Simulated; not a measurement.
# GeNH2 (quartet): PBE, BLYP, r2SCAN, B97M-V, PBE0, B3LYP over vertical spin and charge gaps, def2-QZVPP

How well do these functionals follow the top wave-function level for GeNH2 (quartet) over vertical spin and charge gaps?

Computed with an electronic-structure code, Gaussian basis. Level: def2-QZVPP, all electrons in the functionals.

Plan: PBE, BLYP, r2SCAN, B97M-V, PBE0, B3LYP, at charge 0, quartet; charge 0, doublet; charge 0, sextet; charge 1, triplet; charge 1, quintet.

10 further runs of the same task are left out: 10 set aside as unsound or not needed.

### Step 1. What is computed

The geometry is a PBE0/def2-TZVP stationary point (not a proven minimum). No spin-orbit coupling is included. The filled d shell of Ge may be among the frozen orbitals whatever the setting's name suggests; the logs give the count.

4 atoms, charge 0, spin multiplicity 4.

Atoms are counted from 1 here; the program's logs count them from 0.

Bond lengths: Ge1–N2 2.315 Å, N2–H3 1.021 Å, N2–H4 1.021 Å. Angles: Ge1–N2–H3 125.6°, Ge1–N2–H4 125.6°, H3–N2–H4 108.9°.

No dispersion term is added; B97M-V holds VV10 nonlocal correlation. B3LYP takes the VWN-RPA correlation.

The geometry shown and the zero of energy belong to the point charge 0, quartet. The yardstick, RCCSD(T), and other wave-function levels (R restricted, U unrestricted, valence and pair active spaces) come from earlier runs.

### Step 2. PBE, charge 0, quartet

The input, in.yaml:

```yaml
crystal:
  periodic: [false, false, false]
  atoms:
    - {symbol: Ge, position_ang: [0.000000, 0.000000, 0.431903]}
    - {symbol: N, position_ang: [0.000000, 0.000000, -1.883353]}
    - {symbol: H, position_ang: [0.000000, 0.830871, -2.477269]}
    - {symbol: H, position_ang: [0.000000, -0.830871, -2.477269]}
basis:
  gaussian: {orbitals: "def2-QZVPP.json"}
magnetization: {spin_polarized: true, initial_magnetization: 3}
hamiltonian: {xc: {name: PBE}}
output: {orbitals: {seedname: orbitals}}
```

Run with:

```
> dft run in.yaml --threads 2 --pin off --events-out ev --progress --plain --max-ram 24576MiB --backend cuda --devices 0, --max-vram 18GiB
```

Standard output (excerpt; [...] marks lines left out):

```text
Functional definition: PBE
  name "PBE"
  cite "Perdew, Burke & Ernzerhof, Phys. Rev. Lett. 77, 3865 (1996) doi:10.1103/PhysRevLett.77.3865"
  parent pbe
[...]
804 factors; their error is unknown
[...]
mean field -58028.52873482 eV, -2132.5090978553 hartree, gradient 5.3e-5 eV, S^2 3.756129; 13 other end points of the search recorded, 0 dependent functions left out
reference -58028.52877080 eV, -2132.5090991776 hartree; 22, 19 occupied and 184, 187 virtual orbitals, 804 factors
Total energy: -58028.52877080 eV, -2132.5090991776 hartree
```

It took 7 s on 1 × H100 (card shared with other runs) with 2 threads of AMD EPYC 7R13, shared host; peak host memory 0.81 GiB.

From the report: ⟨S²⟩ of the determinant 3.756 (pure quartet: 3.75).

### Step 3. PBE, charge 0, doublet

in.yaml: that of step 2 with these lines changed.

```diff
@@ -9,3 +9,3 @@
   gaussian: {orbitals: "def2-QZVPP.json"}
-magnetization: {spin_polarized: true, initial_magnetization: 3}
+magnetization: {spin_polarized: true, initial_magnetization: 1}
 hamiltonian: {xc: {name: PBE}}
```

The command is unchanged.

Standard output (excerpt; [...] marks lines left out):

```text
Functional definition: PBE
  name "PBE"
  cite "Perdew, Burke & Ernzerhof, Phys. Rev. Lett. 77, 3865 (1996) doi:10.1103/PhysRevLett.77.3865"
  parent pbe
[...]
804 factors; their error is unknown
[...]
mean field -58030.65605469 eV, -2132.5872754185 hartree, gradient 1.5e-5 eV, S^2 0.770718; 7 other end points of the search recorded, 0 dependent functions left out
reference -58030.65609023 eV, -2132.5872767247 hartree; 21, 20 occupied and 185, 186 virtual orbitals, 804 factors
Total energy: -58030.65609023 eV, -2132.5872767247 hartree
```

Wall time 15 s (1 × H100 (card shared with other runs) with 2 threads of AMD EPYC 7R13, shared host); peak host memory 0.79 GiB.

From the report: ⟨S²⟩ of the determinant 0.771 (pure doublet: 0.75).

From charge 0, quartet: -2.127 eV.

### Step 4. PBE, charge 0, sextet

in.yaml: that of step 3 with these lines changed.

```diff
@@ -9,3 +9,3 @@
   gaussian: {orbitals: "def2-QZVPP.json"}
-magnetization: {spin_polarized: true, initial_magnetization: 1}
+magnetization: {spin_polarized: true, initial_magnetization: 5}
 hamiltonian: {xc: {name: PBE}}
```

Same command.

Standard output (excerpt; [...] marks lines left out):

```text
Functional definition: PBE
  name "PBE"
  cite "Perdew, Burke & Ernzerhof, Phys. Rev. Lett. 77, 3865 (1996) doi:10.1103/PhysRevLett.77.3865"
  parent pbe
[...]
804 factors; their error is unknown
[...]
mean field -58023.27601515 eV, -2132.3160639676 hartree, gradient 1.9e-5 eV, S^2 8.753886; 1 other end points of the search recorded, 0 dependent functions left out
reference -58023.27605796 eV, -2132.3160655410 hartree; 23, 18 occupied and 183, 188 virtual orbitals, 804 factors
Total energy: -58023.27605796 eV, -2132.3160655410 hartree
```

It took 6.5 s on 1 × H100 (card shared with other runs) with 2 threads of AMD EPYC 7R13, shared host; peak host memory 0.8 GiB.

From the report: ⟨S²⟩ of the determinant 8.754 (pure sextet: 8.75).

From charge 0, quartet: +5.253 eV.

### Step 5. PBE, charge 1, triplet

in.yaml: that of step 4 with these lines changed.

```diff
@@ -9,3 +9,4 @@
   gaussian: {orbitals: "def2-QZVPP.json"}
-magnetization: {spin_polarized: true, initial_magnetization: 5}
+total_charge: 1
+magnetization: {spin_polarized: true, initial_magnetization: 2}
 hamiltonian: {xc: {name: PBE}}
```

Same command.

Standard output (excerpt; [...] marks lines left out):

```text
Functional definition: PBE
  name "PBE"
  cite "Perdew, Burke & Ernzerhof, Phys. Rev. Lett. 77, 3865 (1996) doi:10.1103/PhysRevLett.77.3865"
  parent pbe
[...]
804 factors; their error is unknown
[...]
mean field -58022.00623463 eV, -2132.2694003943 hartree, gradient 3.4e-6 eV, S^2 2.005897; 9 other end points of the search recorded, 0 dependent functions left out
reference -58022.00627308 eV, -2132.2694018073 hartree; 21, 19 occupied and 185, 187 virtual orbitals, 804 factors
Total energy: -58022.00627308 eV, -2132.2694018073 hartree
```

It took 15 s on 1 × H100 (card shared with other runs) with 2 threads of AMD EPYC 7R13, shared host; peak host memory 0.81 GiB.

From the report: ⟨S²⟩ of the determinant 2.006 (pure triplet: 2.00).

From charge 0, quartet: +6.522 eV.

### Step 6. PBE, charge 1, quintet

in.yaml: that of step 5 with these lines changed.

```diff
@@ -10,3 +10,3 @@
 total_charge: 1
-magnetization: {spin_polarized: true, initial_magnetization: 2}
+magnetization: {spin_polarized: true, initial_magnetization: 4}
 hamiltonian: {xc: {name: PBE}}
```

Launched as before.

Standard output (excerpt; [...] marks lines left out):

```text
Functional definition: PBE
  name "PBE"
  cite "Perdew, Burke & Ernzerhof, Phys. Rev. Lett. 77, 3865 (1996) doi:10.1103/PhysRevLett.77.3865"
  parent pbe
[...]
804 factors; their error is unknown
[...]
mean field -58017.52954827 eV, -2132.1048852051 hartree, gradient 4.3e-5 eV, S^2 6.006212; 6 other end points of the search recorded, 0 dependent functions left out
reference -58017.52958812 eV, -2132.1048866693 hartree; 22, 18 occupied and 184, 188 virtual orbitals, 804 factors
Total energy: -58017.52958812 eV, -2132.1048866693 hartree
```

Wall time 8.5 s (1 × H100 (card shared with other runs) with 2 threads of AMD EPYC 7R13, shared host); peak host memory 0.8 GiB.

From the report: ⟨S²⟩ of the determinant 6.006 (pure quintet: 6.00).

From charge 0, quartet: +10.999 eV.

### Step 7. BLYP, charge 0, quartet

in.yaml: that of step 6 with these lines changed.

```diff
@@ -9,5 +9,3 @@
   gaussian: {orbitals: "def2-QZVPP.json"}
-total_charge: 1
-magnetization: {spin_polarized: true, initial_magnetization: 4}
-hamiltonian: {xc: {name: PBE}}
-output: {orbitals: {seedname: orbitals}}
+magnetization: {spin_polarized: true, initial_magnetization: 3}
+hamiltonian: {xc: {name: BLYP}}
```

Launched as before.

Standard output (excerpt; [...] marks lines left out):

```text
Functional definition: BLYP
  name "BLYP"
  cite "Becke, Phys. Rev. A 38, 3098 (1988) doi:10.1103/PhysRevA.38.3098"
  cite "Lee, Yang & Parr, Phys. Rev. B 37, 785 (1988) doi:10.1103/PhysRevB.37.785"
[...]
804 factors; their error is unknown
[...]
mean field -58040.23444164 eV, -2132.9392746465 hartree, gradient 6.1e-5 eV, S^2 3.754971; 12 other end points of the search recorded, 0 dependent functions left out
reference -58040.23469891 eV, -2132.9392841008 hartree; 22, 19 occupied and 184, 187 virtual orbitals, 804 factors
Total energy: -58040.23469891 eV, -2132.9392841008 hartree
```

Run time: 19 s. Hardware: 1 × H100 (card shared with other runs) with 2 threads of AMD EPYC 7R13, shared host; peak host memory 0.83 GiB.

From the report: ⟨S²⟩ of the determinant 3.755 (pure quartet: 3.75).

### Step 8. BLYP, charge 0, doublet

in.yaml: that of step 7 with these lines changed.

```diff
@@ -9,3 +9,3 @@
   gaussian: {orbitals: "def2-QZVPP.json"}
-magnetization: {spin_polarized: true, initial_magnetization: 3}
+magnetization: {spin_polarized: true, initial_magnetization: 1}
 hamiltonian: {xc: {name: BLYP}}
```

Same command.

Standard output (excerpt; [...] marks lines left out):

```text
Functional definition: BLYP
  name "BLYP"
  cite "Becke, Phys. Rev. A 38, 3098 (1988) doi:10.1103/PhysRevA.38.3098"
  cite "Lee, Yang & Parr, Phys. Rev. B 37, 785 (1988) doi:10.1103/PhysRevB.37.785"
[...]
804 factors; their error is unknown
[...]
mean field -58042.48487187 eV, -2133.0219764320 hartree, gradient 6.5e-5 eV, S^2 0.759665; 7 other end points of the search recorded, 0 dependent functions left out
reference -58042.48514494 eV, -2133.0219864669 hartree; 21, 20 occupied and 185, 186 virtual orbitals, 804 factors
Total energy: -58042.48514494 eV, -2133.0219864669 hartree
```

Run time: 19 s. Hardware: 1 × H100 (card shared with other runs) with 2 threads of AMD EPYC 7R13, shared host; peak host memory 0.8 GiB.

From the report: ⟨S²⟩ of the determinant 0.760 (pure doublet: 0.75).

From charge 0, quartet: -2.250 eV.

### Step 9. BLYP, charge 0, sextet

in.yaml: that of step 8 with these lines changed.

```diff
@@ -9,3 +9,3 @@
   gaussian: {orbitals: "def2-QZVPP.json"}
-magnetization: {spin_polarized: true, initial_magnetization: 1}
+magnetization: {spin_polarized: true, initial_magnetization: 5}
 hamiltonian: {xc: {name: BLYP}}
```

Launched as before.

Standard output (excerpt; [...] marks lines left out):

```text
Functional definition: BLYP
  name "BLYP"
  cite "Becke, Phys. Rev. A 38, 3098 (1988) doi:10.1103/PhysRevA.38.3098"
  cite "Lee, Yang & Parr, Phys. Rev. B 37, 785 (1988) doi:10.1103/PhysRevB.37.785"
[...]
804 factors; their error is unknown
[...]
mean field -58034.63667456 eV, -2132.7335605005 hartree, gradient 1.6e-5 eV, S^2 8.753607; 1 other end points of the search recorded, 0 dependent functions left out
reference -58034.63695954 eV, -2132.7335709734 hartree; 23, 18 occupied and 183, 188 virtual orbitals, 804 factors
Total energy: -58034.63695954 eV, -2132.7335709734 hartree
```

Run time: 6 s. Hardware: 1 × H100 (card shared with other runs) with 2 threads of AMD EPYC 7R13, shared host; peak host memory 0.8 GiB.

From the report: ⟨S²⟩ of the determinant 8.754 (pure sextet: 8.75).

From charge 0, quartet: +5.598 eV.

### Step 10. BLYP, charge 1, triplet

in.yaml: that of step 9 with these lines changed.

```diff
@@ -9,3 +9,4 @@
   gaussian: {orbitals: "def2-QZVPP.json"}
-magnetization: {spin_polarized: true, initial_magnetization: 5}
+total_charge: 1
+magnetization: {spin_polarized: true, initial_magnetization: 2}
 hamiltonian: {xc: {name: BLYP}}
```

The command is unchanged.

Standard output (excerpt; [...] marks lines left out):

```text
Functional definition: BLYP
  name "BLYP"
  cite "Becke, Phys. Rev. A 38, 3098 (1988) doi:10.1103/PhysRevA.38.3098"
  cite "Lee, Yang & Parr, Phys. Rev. B 37, 785 (1988) doi:10.1103/PhysRevB.37.785"
[...]
804 factors; their error is unknown
[...]
mean field -58033.92771838 eV, -2132.7075068414 hartree, gradient 9.7e-6 eV, S^2 2.004970; 9 other end points of the search recorded, 0 dependent functions left out
reference -58033.92798913 eV, -2132.7075167913 hartree; 21, 19 occupied and 185, 187 virtual orbitals, 804 factors
Total energy: -58033.92798913 eV, -2132.7075167913 hartree
```

Run time: 18 s. Hardware: 1 × H100 (card shared with other runs) with 2 threads of AMD EPYC 7R13, shared host; peak host memory 0.81 GiB.

From the report: ⟨S²⟩ of the determinant 2.005 (pure triplet: 2.00).

From charge 0, quartet: +6.307 eV.

### Step 11. BLYP, charge 1, quintet

in.yaml: that of step 10 with these lines changed.

```diff
@@ -10,3 +10,3 @@
 total_charge: 1
-magnetization: {spin_polarized: true, initial_magnetization: 2}
+magnetization: {spin_polarized: true, initial_magnetization: 4}
 hamiltonian: {xc: {name: BLYP}}
```

Launched as before.

Standard output (excerpt; [...] marks lines left out):

```text
Functional definition: BLYP
  name "BLYP"
  cite "Becke, Phys. Rev. A 38, 3098 (1988) doi:10.1103/PhysRevA.38.3098"
  cite "Lee, Yang & Parr, Phys. Rev. B 37, 785 (1988) doi:10.1103/PhysRevB.37.785"
[...]
804 factors; their error is unknown
[...]
mean field -58029.14222037 eV, -2132.5316430332 hartree, gradient 4.6e-5 eV, S^2 6.005842; 6 other end points of the search recorded, 0 dependent functions left out
reference -58029.14248362 eV, -2132.5316527077 hartree; 22, 18 occupied and 184, 188 virtual orbitals, 804 factors
Total energy: -58029.14248362 eV, -2132.5316527077 hartree
```

It took 13 s on 1 × H100 (card shared with other runs) with 2 threads of AMD EPYC 7R13, shared host; peak host memory 0.81 GiB.

From the report: ⟨S²⟩ of the determinant 6.006 (pure quintet: 6.00).

From charge 0, quartet: +11.092 eV.

### Step 12. r2SCAN, charge 0, quartet

in.yaml: that of step 11 with these lines changed.

```diff
@@ -9,4 +9,3 @@
   gaussian: {orbitals: "def2-QZVPP.json"}
-total_charge: 1
-magnetization: {spin_polarized: true, initial_magnetization: 4}
-hamiltonian: {xc: {name: BLYP}}
+magnetization: {spin_polarized: true, initial_magnetization: 3}
+hamiltonian: {xc: {name: r2SCAN}}
```

Launched as before.

Standard output (excerpt; [...] marks lines left out):

```text
Functional definition: r2SCAN
  name "r2SCAN"
  cite "Furness, Kaplan, Ning, Perdew & Sun, J. Phys. Chem. Lett. 11, 8208 (2020) doi:10.1021/acs.jpclett.0c02405"
  cite "Furness, Kaplan, Ning, Perdew & Sun, J. Phys. Chem. Lett. 11, 9248 (2020) doi:10.1021/acs.jpclett.0c03077"
  parent r2scan
[...]
804 factors; their error is unknown
[...]
mean field -58037.80800914 eV, -2132.8501048969 hartree, gradient 7.5e-5 eV, S^2 3.767230; 2 other end points of the search recorded, 0 dependent functions left out
reference -58037.80802299 eV, -2132.8501054058 hartree; 22, 19 occupied and 184, 187 virtual orbitals, 804 factors
Total energy: -58037.80802299 eV, -2132.8501054058 hartree
```

Wall time 8.5 s (1 × H100 (card shared with other runs) with 2 threads of AMD EPYC 7R13, shared host); peak host memory 0.83 GiB.

From the report: ⟨S²⟩ of the determinant 3.767 (pure quartet: 3.75).

### Step 13. r2SCAN, charge 0, doublet

in.yaml: that of step 12 with these lines changed.

```diff
@@ -9,3 +9,3 @@
   gaussian: {orbitals: "def2-QZVPP.json"}
-magnetization: {spin_polarized: true, initial_magnetization: 3}
+magnetization: {spin_polarized: true, initial_magnetization: 1}
 hamiltonian: {xc: {name: r2SCAN}}
```

The command is unchanged.

Standard output (excerpt; [...] marks lines left out):

```text
Functional definition: r2SCAN
  name "r2SCAN"
  cite "Furness, Kaplan, Ning, Perdew & Sun, J. Phys. Chem. Lett. 11, 8208 (2020) doi:10.1021/acs.jpclett.0c02405"
  cite "Furness, Kaplan, Ning, Perdew & Sun, J. Phys. Chem. Lett. 11, 9248 (2020) doi:10.1021/acs.jpclett.0c03077"
  parent r2scan
[...]
804 factors; their error is unknown
[...]
mean field -58039.52820748 eV, -2132.9133210198 hartree, gradient 9.8e-6 eV, S^2 0.783276; 6 other end points of the search recorded, 0 dependent functions left out
reference -58039.52822168 eV, -2132.9133215414 hartree; 21, 20 occupied and 185, 186 virtual orbitals, 804 factors
Total energy: -58039.52822168 eV, -2132.9133215414 hartree
```

It took 14 s on 1 × H100 (card shared with other runs) with 2 threads of AMD EPYC 7R13, shared host; peak host memory 0.83 GiB.

From the report: ⟨S²⟩ of the determinant 0.783 (pure doublet: 0.75).

From charge 0, quartet: -1.720 eV.

### Step 14. r2SCAN, charge 0, sextet

in.yaml: that of step 13 with these lines changed.

```diff
@@ -9,3 +9,3 @@
   gaussian: {orbitals: "def2-QZVPP.json"}
-magnetization: {spin_polarized: true, initial_magnetization: 1}
+magnetization: {spin_polarized: true, initial_magnetization: 5}
 hamiltonian: {xc: {name: r2SCAN}}
```

Same command.

Standard output (excerpt; [...] marks lines left out):

```text
Functional definition: r2SCAN
  name "r2SCAN"
  cite "Furness, Kaplan, Ning, Perdew & Sun, J. Phys. Chem. Lett. 11, 8208 (2020) doi:10.1021/acs.jpclett.0c02405"
  cite "Furness, Kaplan, Ning, Perdew & Sun, J. Phys. Chem. Lett. 11, 9248 (2020) doi:10.1021/acs.jpclett.0c03077"
  parent r2scan
[...]
804 factors; their error is unknown
[...]
mean field -58032.85733240 eV, -2132.6681708821 hartree, gradient 2.8e-5 eV, S^2 8.758553; 0 other end points of the search recorded, 0 dependent functions left out
reference -58032.85734741 eV, -2132.6681714337 hartree; 23, 18 occupied and 183, 188 virtual orbitals, 804 factors
Total energy: -58032.85734741 eV, -2132.6681714337 hartree
```

Run time: 3.6 s. Hardware: 1 × H100 (card shared with other runs) with 2 threads of AMD EPYC 7R13, shared host; peak host memory 0.82 GiB.

From the report: ⟨S²⟩ of the determinant 8.759 (pure sextet: 8.75).

From charge 0, quartet: +4.951 eV.

### Step 15. r2SCAN, charge 1, triplet

in.yaml: that of step 14 with these lines changed.

```diff
@@ -9,3 +9,4 @@
   gaussian: {orbitals: "def2-QZVPP.json"}
-magnetization: {spin_polarized: true, initial_magnetization: 5}
+total_charge: 1
+magnetization: {spin_polarized: true, initial_magnetization: 2}
 hamiltonian: {xc: {name: r2SCAN}}
```

The command is unchanged.

Standard output (excerpt; [...] marks lines left out):

```text
Functional definition: r2SCAN
  name "r2SCAN"
  cite "Furness, Kaplan, Ning, Perdew & Sun, J. Phys. Chem. Lett. 11, 8208 (2020) doi:10.1021/acs.jpclett.0c02405"
  cite "Furness, Kaplan, Ning, Perdew & Sun, J. Phys. Chem. Lett. 11, 9248 (2020) doi:10.1021/acs.jpclett.0c03077"
  parent r2scan
[...]
804 factors; their error is unknown
[...]
mean field -58031.12563386 eV, -2132.6045321346 hartree, gradient 2.9e-6 eV, S^2 2.014704; 6 other end points of the search recorded, 0 dependent functions left out
reference -58031.12564857 eV, -2132.6045326752 hartree; 21, 19 occupied and 185, 187 virtual orbitals, 804 factors
Total energy: -58031.12564857 eV, -2132.6045326752 hartree
```

Run time: 17 s. Hardware: 1 × H100 (card shared with other runs) with 2 threads of AMD EPYC 7R13, shared host; peak host memory 0.83 GiB.

From the report: ⟨S²⟩ of the determinant 2.015 (pure triplet: 2.00).

From charge 0, quartet: +6.682 eV.

### Step 16. r2SCAN, charge 1, quintet

in.yaml: that of step 15 with these lines changed.

```diff
@@ -10,3 +10,3 @@
 total_charge: 1
-magnetization: {spin_polarized: true, initial_magnetization: 2}
+magnetization: {spin_polarized: true, initial_magnetization: 4}
 hamiltonian: {xc: {name: r2SCAN}}
```

Same command.

Standard output (excerpt; [...] marks lines left out):

```text
Functional definition: r2SCAN
  name "r2SCAN"
  cite "Furness, Kaplan, Ning, Perdew & Sun, J. Phys. Chem. Lett. 11, 8208 (2020) doi:10.1021/acs.jpclett.0c02405"
  cite "Furness, Kaplan, Ning, Perdew & Sun, J. Phys. Chem. Lett. 11, 9248 (2020) doi:10.1021/acs.jpclett.0c03077"
  parent r2scan
[...]
804 factors; their error is unknown
[...]
mean field -58027.03563359 eV, -2132.4542273970 hartree, gradient 7.6e-5 eV, S^2 6.014559; 0 other end points of the search recorded, 0 dependent functions left out
reference -58027.03564870 eV, -2132.4542279521 hartree; 22, 18 occupied and 184, 188 virtual orbitals, 804 factors
Total energy: -58027.03564870 eV, -2132.4542279521 hartree
```

Run time: 8 s. Hardware: 1 × H100 (card shared with other runs) with 2 threads of AMD EPYC 7R13, shared host; peak host memory 0.81 GiB.

From the report: ⟨S²⟩ of the determinant 6.015 (pure quintet: 6.00).

From charge 0, quartet: +10.772 eV.

### Step 17. B97M-V, charge 0, quartet

in.yaml: that of step 16 with these lines changed.

```diff
@@ -9,4 +9,3 @@
   gaussian: {orbitals: "def2-QZVPP.json"}
-total_charge: 1
-magnetization: {spin_polarized: true, initial_magnetization: 4}
-hamiltonian: {xc: {name: r2SCAN}}
+magnetization: {spin_polarized: true, initial_magnetization: 3}
+hamiltonian: {xc: {name: B97M-V}}
```

Launched as before.

Standard output (excerpt; [...] marks lines left out):

```text
Functional definition: B97M-V
  name "B97M-V"
  cite "Mardirossian & Head-Gordon, J. Chem. Phys. 142, 074111 (2015) doi:10.1063/1.4907719"
  cite "Becke, J. Chem. Phys. 107, 8554 (1997) doi:10.1063/1.475007"
  cite "Vydrov & Van Voorhis, J. Chem. Phys. 133, 244103 (2010) doi:10.1063/1.3521275"
  # Of w^i u^j: cxij and so on, Table III.
[...]
  gx(w, u) = cx00 + cx01*u + cx02*u^2 + (cx10 + cx11*u)*w
[...]
  gos(w, u) = cos00 + cos01*u + cos03*u^3 + cos10*w + cos32*w^3*u^2
[...]
      + integral(e_c_pw_mod_opposite_spin*gos(b97_w_opposite, b97_u_opposite)) + vv10(b, c)
804 factors; their error is unknown
[...]
mean field -58027.76644954 eV, -2132.4810843878 hartree, gradient 5.7e-5 eV, S^2 3.759968; 6 other end points of the search recorded, 0 dependent functions left out
reference -58027.76650229 eV, -2132.4810863264 hartree; 22, 19 occupied and 184, 187 virtual orbitals, 804 factors
Total energy: -58027.76650229 eV, -2132.4810863264 hartree
```

Wall time 17 s (1 × H100 (card shared with other runs) with 2 threads of AMD EPYC 7R13, shared host); peak host memory 0.87 GiB.

From the report: ⟨S²⟩ of the determinant 3.760 (pure quartet: 3.75).

(Part 1 of 2 ends here.)
